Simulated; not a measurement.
# AlFe3B: energies, forces and stress near the listed structure, part 2 of 2

Aim: see how energy, forces, stress and gap of AlFe3B answer to further strains and shifts, swapped elements, other functionals. Nothing is relaxed unless a step says so.

DFT PBE, scalar-relativistic, plane waves, PAW. Earlier steps stand in the parts before.

## Step 5: A change within the space group

What differs from the listed cell: strain xx, yy, zz, yz, xz, xy = +3.4, +3.4, +3.4, +0.0, +0.0, +0.0 %.

Contents of input.yaml:

```yaml
crystal:
  lattice:
    - [3.9517840461, 0.0, 0.0]
    - [0.0, 3.9517840461, 0.0]
    - [0.0, 0.0, 3.9517840461]
  atoms:
    - { symbol: Al, position: [0.5, 0.5, 0.5] }
    - { symbol: Fe, position: [0.5, 0.0, 0.0], spin: 4.0 }
    - { symbol: Fe, position: [0.0, 0.5, 0.0], spin: 4.0 }
    - { symbol: Fe, position: [0.0, 0.0, 0.5], spin: 4.0 }
    - { symbol: B, position: [0.0, 0.0, 0.0] }
basis:
  ecutwfc: 420
kpoints:
  mp_grid: { grid: [10, 10, 10] }
hamiltonian:
  xc: pbe
scf:
  occupations: { method: gaussian, width: 0.1 }
output:
  forces: true
  stress: true
  eigenvalues: true
  populations: true
magnetization:
  spin_polarized: true
```

On the command line:

```console
dft run input.yaml --threads 1 --pin off --max-ram 2560MiB --backend cpu --events-out ev --progress --plain --runs-dir out
```

What it wrote, cut to the lines that bear on the results:

```text
Warning: RAYON_NUM_THREADS=1 ignored (pool sized by the plan → 1); use --threads N
[...]
Pseudopotentials: kind: paw
Pseudopotential: Al, paw, valence charge 3, recommended cutoff 420 eV (normal), Al.paw
Pseudopotential: Fe, paw, valence charge 16, recommended cutoff 420 eV (normal), Fe.paw
Pseudopotential: B, paw, valence charge 3, recommended cutoff 420 eV (normal), B.paw
Functional definition: PBE
[...]
Crystal: 5 atoms, lattice volume = 61.713 Å³
[...]
      -15.473563       0.000000      -0.000000
       -0.000000     -15.473563       0.000000
        0.000000       0.000000     -15.473563
  P = ⅓ Tr σ = -15.4736 GPa (-154.736 kbar)
--- Band table (eV; the first three rows and the last of 112) ---
[...]
--- Löwdin populations: 5 sites ---
  site symbol       q [e]    m [muB]
     0     Al      3.4408    -0.3148
     1     Fe     15.4451     1.7299
     2     Fe     15.4451     1.7299
     3     Fe     15.4451     1.7299
     4      B      3.8385    -0.2764
  spilling = 0.007137 (of n_electrons = 54.000000)
```

It took 55 s on 1 thread of an x86-64 CPU, shared host; peak memory 0.54 GiB.

Per atom:

```csv
atom,moment in the atom's sphere (μB),Löwdin electrons
Al1,-0.14,3.44
Fe2,1.56,15.45
Fe3,1.56,15.45
Fe4,1.56,15.45
B5,-0.14,3.84
```

The Löwdin counts miss 0.39 of the 54 electrons, which the atomic orbitals do not span, so they are no charges.

## Step 6: Functional and cell changed: r2SCAN

Against the listed cell: strain xx, yy, zz, yz, xz, xy = +4.7, +4.7, +4.7, +0.0, +0.0, +0.0 %.

input.yaml: that of step 5 with these lines changed.

```diff
@@ -2,5 +2,5 @@
   lattice:
-    - [3.9517840461, 0.0, 0.0]
-    - [0.0, 3.9517840461, 0.0]
-    - [0.0, 0.0, 3.9517840461]
+    - [4.0020093572, 0.0, 0.0]
+    - [0.0, 4.0020093572, 0.0]
+    - [0.0, 0.0, 4.0020093572]
   atoms:
@@ -12,3 +12,3 @@
 basis:
-  ecutwfc: 420
+  ecutwfc: 500
 kpoints:
@@ -16,3 +16,3 @@
 hamiltonian:
-  xc: pbe
+  xc: r2scan
 scf:
```

On the command line:

```console
dft run input.yaml --threads 1 --pin off --max-ram 2560MiB --backend cpu --events-out ev --progress --plain --runs-dir out
```

What it wrote:

```text
Warning: RAYON_NUM_THREADS=1 ignored (pool sized by the plan → 1); use --threads N
[... 2 set-up lines as earlier in the session ...]
Pseudopotential: Al, paw, valence charge 3, recommended cutoff 500 eV (meta_gga), Al.paw
Pseudopotential: Fe, paw, valence charge 16, recommended cutoff 500 eV (meta_gga), Fe.paw
Pseudopotential: B, paw, valence charge 3, recommended cutoff 500 eV (meta_gga), B.paw
Functional definition: r2SCAN
  parameter k0 = 0.174
  parameter k1 = 0.065
  parameter a1 = 4.9479
  exchange = r2scan_x(k0 = k0, k1 = k1, a1 = a1)
  correlation = r2scan_c
Crystal: 5 atoms, lattice volume = 64.096 Å³
Basis set: ecut = 500 eV, 1647 PW (Γ), exchange–correlation on 120×120×120 points (64 copies of the dense FFT grid, shifted against one another)
Bands: 40, of which v1, the nominal top of the filled ones, is band 27 counted from 1 (26 counted from 0)
[... 1 set-up line as earlier in the session ...]
Space group: Pm-3m (ITA 221), of the structure as read, at distance tolerance 4.0e-5 Å
Magnetic group: BNS 221.92 (UNI 1594), of the structure as read, at distance tolerance 4.0e-5 Å
k-points: 56 of 1000
[... 4 set-up lines as earlier in the session ...]
PAW frozen core: Al, regenerated for the run's functional (the file was generated under x = pbe(κ = 0.804, μ = 0.2195149727645171), c = pbe(β = 0.06672455060314922))
PAW frozen core: Fe, regenerated for the run's functional (the file was generated under x = pbe(κ = 0.804, μ = 0.2195149727645171), c = pbe(β = 0.06672455060314922))
PAW frozen core: B, regenerated for the run's functional (the file was generated under x = pbe(κ = 0.804, μ = 0.2195149727645171), c = pbe(β = 0.06672455060314922))
PAW one-centre angular grid: Al, 302 points (default); XC on 160 Gauss nodes
PAW one-centre angular grid: Fe, 590 points (default); XC on 160 Gauss nodes
PAW one-centre angular grid: B, 302 points (default); XC on 160 Gauss nodes
[... 1 set-up line as earlier in the session ...]
Starting moments: Σ|m| = 12 μB on 3 of 5 sites
[... 1 set-up line as earlier in the session ...]
Functional: x = r2scan, c = r2scan; τ floored in thin density (d = 2e-4 eV/Å³)
SCF iter   1: F=—  HF=-14154.438960 eV  |F-HF|=—  |Δ(HF+E_count)|=         —  Δρ=6.90e-2 (↑6.90e-2 ↓5.15e-2)  dr2=1.07e1  dr2_τ=1.57e-1  dr2_m=4.94e-1  M=9.548 μB ∫|m|=10.584 μB  β_m=1.00  ethr=3.10e-3  ⟨swp⟩=6.6  Hψ=17147  notcnv=0  defer=10
Mixer restart at iter 1: flushing history
preconditioner: auto → Kerker (q_TF=auto, 2.651 Å⁻¹)  [metal: Δε(μ)=0.014 eV  Ē_g=9.310 eV  σ=0.100 eV  W_gap=0.08  n_scr=18 (ndim 8)  ℏωp=25.4 eV  f_vac=0.000  D(μ)=2.51/eV (n_scr^D=18)]
spin=Collinear: Kerker preconditioning applied to the charge; magnetization (m = ρ↑ − ρ↓) channel mixes plain (no charge-response kernel on spin).
SCF iter   2: F=—  HF=-14153.046326 eV  |F-HF|=—  |Δ(HF+E_count)|=    1.39e0  Δρ=2.78e-2 (↑2.69e-2 ↓2.78e-2)  dr2=4.28e0  dr2_τ=9.10e-3  dr2_m=1.29e-2  M=9.004 μB ∫|m|=10.526 μB  β_m=1.00  ethr=3.10e-3  ⟨swp⟩=2.5  Hψ=8287  notcnv=0  defer=344  κ⁻¹=1.0e0(r=1)
SCF iter   3: F=—  HF=-14152.979606 eV  |F-HF|=—  |Δ(HF+E_count)|=   6.67e-2  Δρ=2.23e-2 (↑1.29e-2 ↓2.23e-2)  dr2=1.28e0  dr2_τ=6.07e-3  dr2_m=7.46e-2  M=8.362 μB ∫|m|=10.129 μB  β_m=1.00  ethr=3.10e-3  ⟨swp⟩=2.1  Hψ=6539  notcnv=0  defer=365  κ⁻¹=1.2e-1(r=2)
SCF iter   4: F=—  HF=-14153.469939 eV  |F-HF|=—  |Δ(HF+E_count)|=   4.90e-1  Δρ=1.56e-2 (↑7.36e-3 ↓1.56e-2)  dr2=5.13e-1  dr2_τ=2.45e-3  dr2_m=3.18e-2  M=7.908 μB ∫|m|=9.684 μB  β_m=1.00  ethr=2.37e-3  ⟨swp⟩=2.1  Hψ=6076  notcnv=0  defer=387  κ⁻¹=2.8e-2(r=3)
SCF iter   5: F=—  HF=-14153.961585 eV  |F-HF|=—  |Δ(HF+E_count)|=   4.92e-1  Δρ=6.57e-3 (↑5.86e-3 ↓6.57e-3)  dr2=1.34e-1  dr2_τ=5.62e-4  dr2_m=4.29e-4  M=7.450 μB ∫|m|=9.139 μB  β_m=1.00  ethr=9.49e-4  ⟨swp⟩=3.2  Hψ=7654  notcnv=0  defer=386  κ⁻¹=9.7e-4(r=4)
SCF iter   6: F=—  HF=-14154.178208 eV  |F-HF|=—  |Δ(HF+E_count)|=         —  Δρ=8.90e-3 (↑8.90e-3 ↓8.46e-3)  dr2=3.51e-2  dr2_τ=5.59e-4  dr2_m=3.36e-2  M=7.002 μB ∫|m|=8.634 μB  β_m=1.00  ethr=2.48e-4  ⟨swp⟩=2.0  Hψ=8950  notcnv=0  defer=379
Mixer restart at iter 6: flushing history
SCF iter   7: F=—  HF=-14154.166904 eV  |F-HF|=—  |Δ(HF+E_count)|=   1.13e-2  Δρ=3.87e-3 (↑3.69e-3 ↓3.87e-3)  dr2=2.32e-2  dr2_τ=1.50e-4  dr2_m=6.40e-4  M=6.973 μB ∫|m|=8.602 μB  β_m=1.00  ethr=6.50e-5  ⟨swp⟩=1.5  Hψ=5547  notcnv=0  defer=379  κ⁻¹=1.0e0(r=1)
SCF iter   8: F=—  HF=-14154.185971 eV  |F-HF|=—  |Δ(HF+E_count)|=   1.91e-2  Δρ=3.05e-3 (↑2.81e-3 ↓3.05e-3)  dr2=1.34e-2  dr2_τ=1.02e-4  dr2_m=1.17e-4  M=6.962 μB ∫|m|=8.585 μB  β_m=1.00  ethr=4.30e-5  ⟨swp⟩=1.5  Hψ=5062  notcnv=0  defer=383  κ⁻¹=5.2e-2(r=2)
SCF iter   9: F=—  HF=-14154.209671 eV  |F-HF|=—  |Δ(HF+E_count)|=   2.37e-2  Δρ=1.40e-3 (↑1.19e-3 ↓1.40e-3)  dr2=2.97e-3  dr2_τ=3.23e-5  dr2_m=2.82e-5  M=6.944 μB ∫|m|=8.561 μB  β_m=1.00  ethr=2.47e-5  ⟨swp⟩=2.0  Hψ=8439  notcnv=0  defer=419  κ⁻¹=2.6e-3(r=3)
SCF iter  10: F=—  HF=-14154.210587 eV  |F-HF|=—  |Δ(HF+E_count)|=   9.16e-4  Δρ=6.44e-4 (↑4.42e-4 ↓6.44e-4)  dr2=5.10e-4  dr2_τ=1.30e-5  dr2_m=4.52e-5  M=6.942 μB ∫|m|=8.565 μB  β_m=1.00  ethr=5.50e-6  ⟨swp⟩=2.3  Hψ=6702  notcnv=0  defer=417  κ⁻¹=8.0e-4(r=4)
SCF iter  11: F=—  HF=-14154.210671 eV  |F-HF|=—  |Δ(HF+E_count)|=   8.37e-5  Δρ=3.15e-4 (↑2.52e-4 ↓3.15e-4)  dr2=1.03e-4  dr2_τ=1.78e-6  dr2_m=1.87e-6  M=6.938 μB ∫|m|=8.562 μB  β_m=1.00  ethr=9.45e-7  ⟨swp⟩=2.3  Hψ=7212  notcnv=0  defer=419  κ⁻¹=6.7e-4(r=5)
SCF iter  12: F=—  HF=-14154.210831 eV  |F-HF|=—  |Δ(HF+E_count)|=   1.60e-4  Δρ=2.03e-4 (↑2.03e-4 ↓1.95e-4)  dr2=3.98e-5  dr2_τ=8.92e-7  dr2_m=1.02e-7  M=6.937 μB ∫|m|=8.561 μB  β_m=1.00  ethr=1.90e-7  ⟨swp⟩=2.0  Hψ=7465  notcnv=0  defer=419  κ⁻¹=2.7e-4(r=6)
Error: SIGTERM received: cancelled by the caller after 12 completed SCF iterations
```

It took 65 s on 1 thread of an x86-64 CPU, shared host.

It was stopped at the time limit.

## Step 7: All points side by side

The summary covers parts 1 to 2.

| step | case | energy (meV/atom) | pressure (GPa) | largest force (eV/Å) | gap on the mesh (eV) |
| --- | --- | --- | --- | --- | --- |
| 3 | one element swapped, cell strained: Fe → Co | n/a | 28.2 | 0.00 | 0.00 |
| 4 | a change within a subgroup | +0.0 | -1.0 | 0.00 | 0.00 |
| 5 | a change within the space group | +67.2* | -15.5 | 0.00 | 0.00 |
| 6 | functional and cell changed: r2SCAN | timeout |  |  |  |

Energies are counted from step 4, with the smearing taken to zero; a star marks another k mesh, which can shift energies by itself, so starred rows don't rank against the others. Other atoms or functionals have another zero of energy (n/a). A gap of 0.00 means none on the mesh at this level.

What this shows: The distorted cells of the listed formula and level show no gap on the mesh.
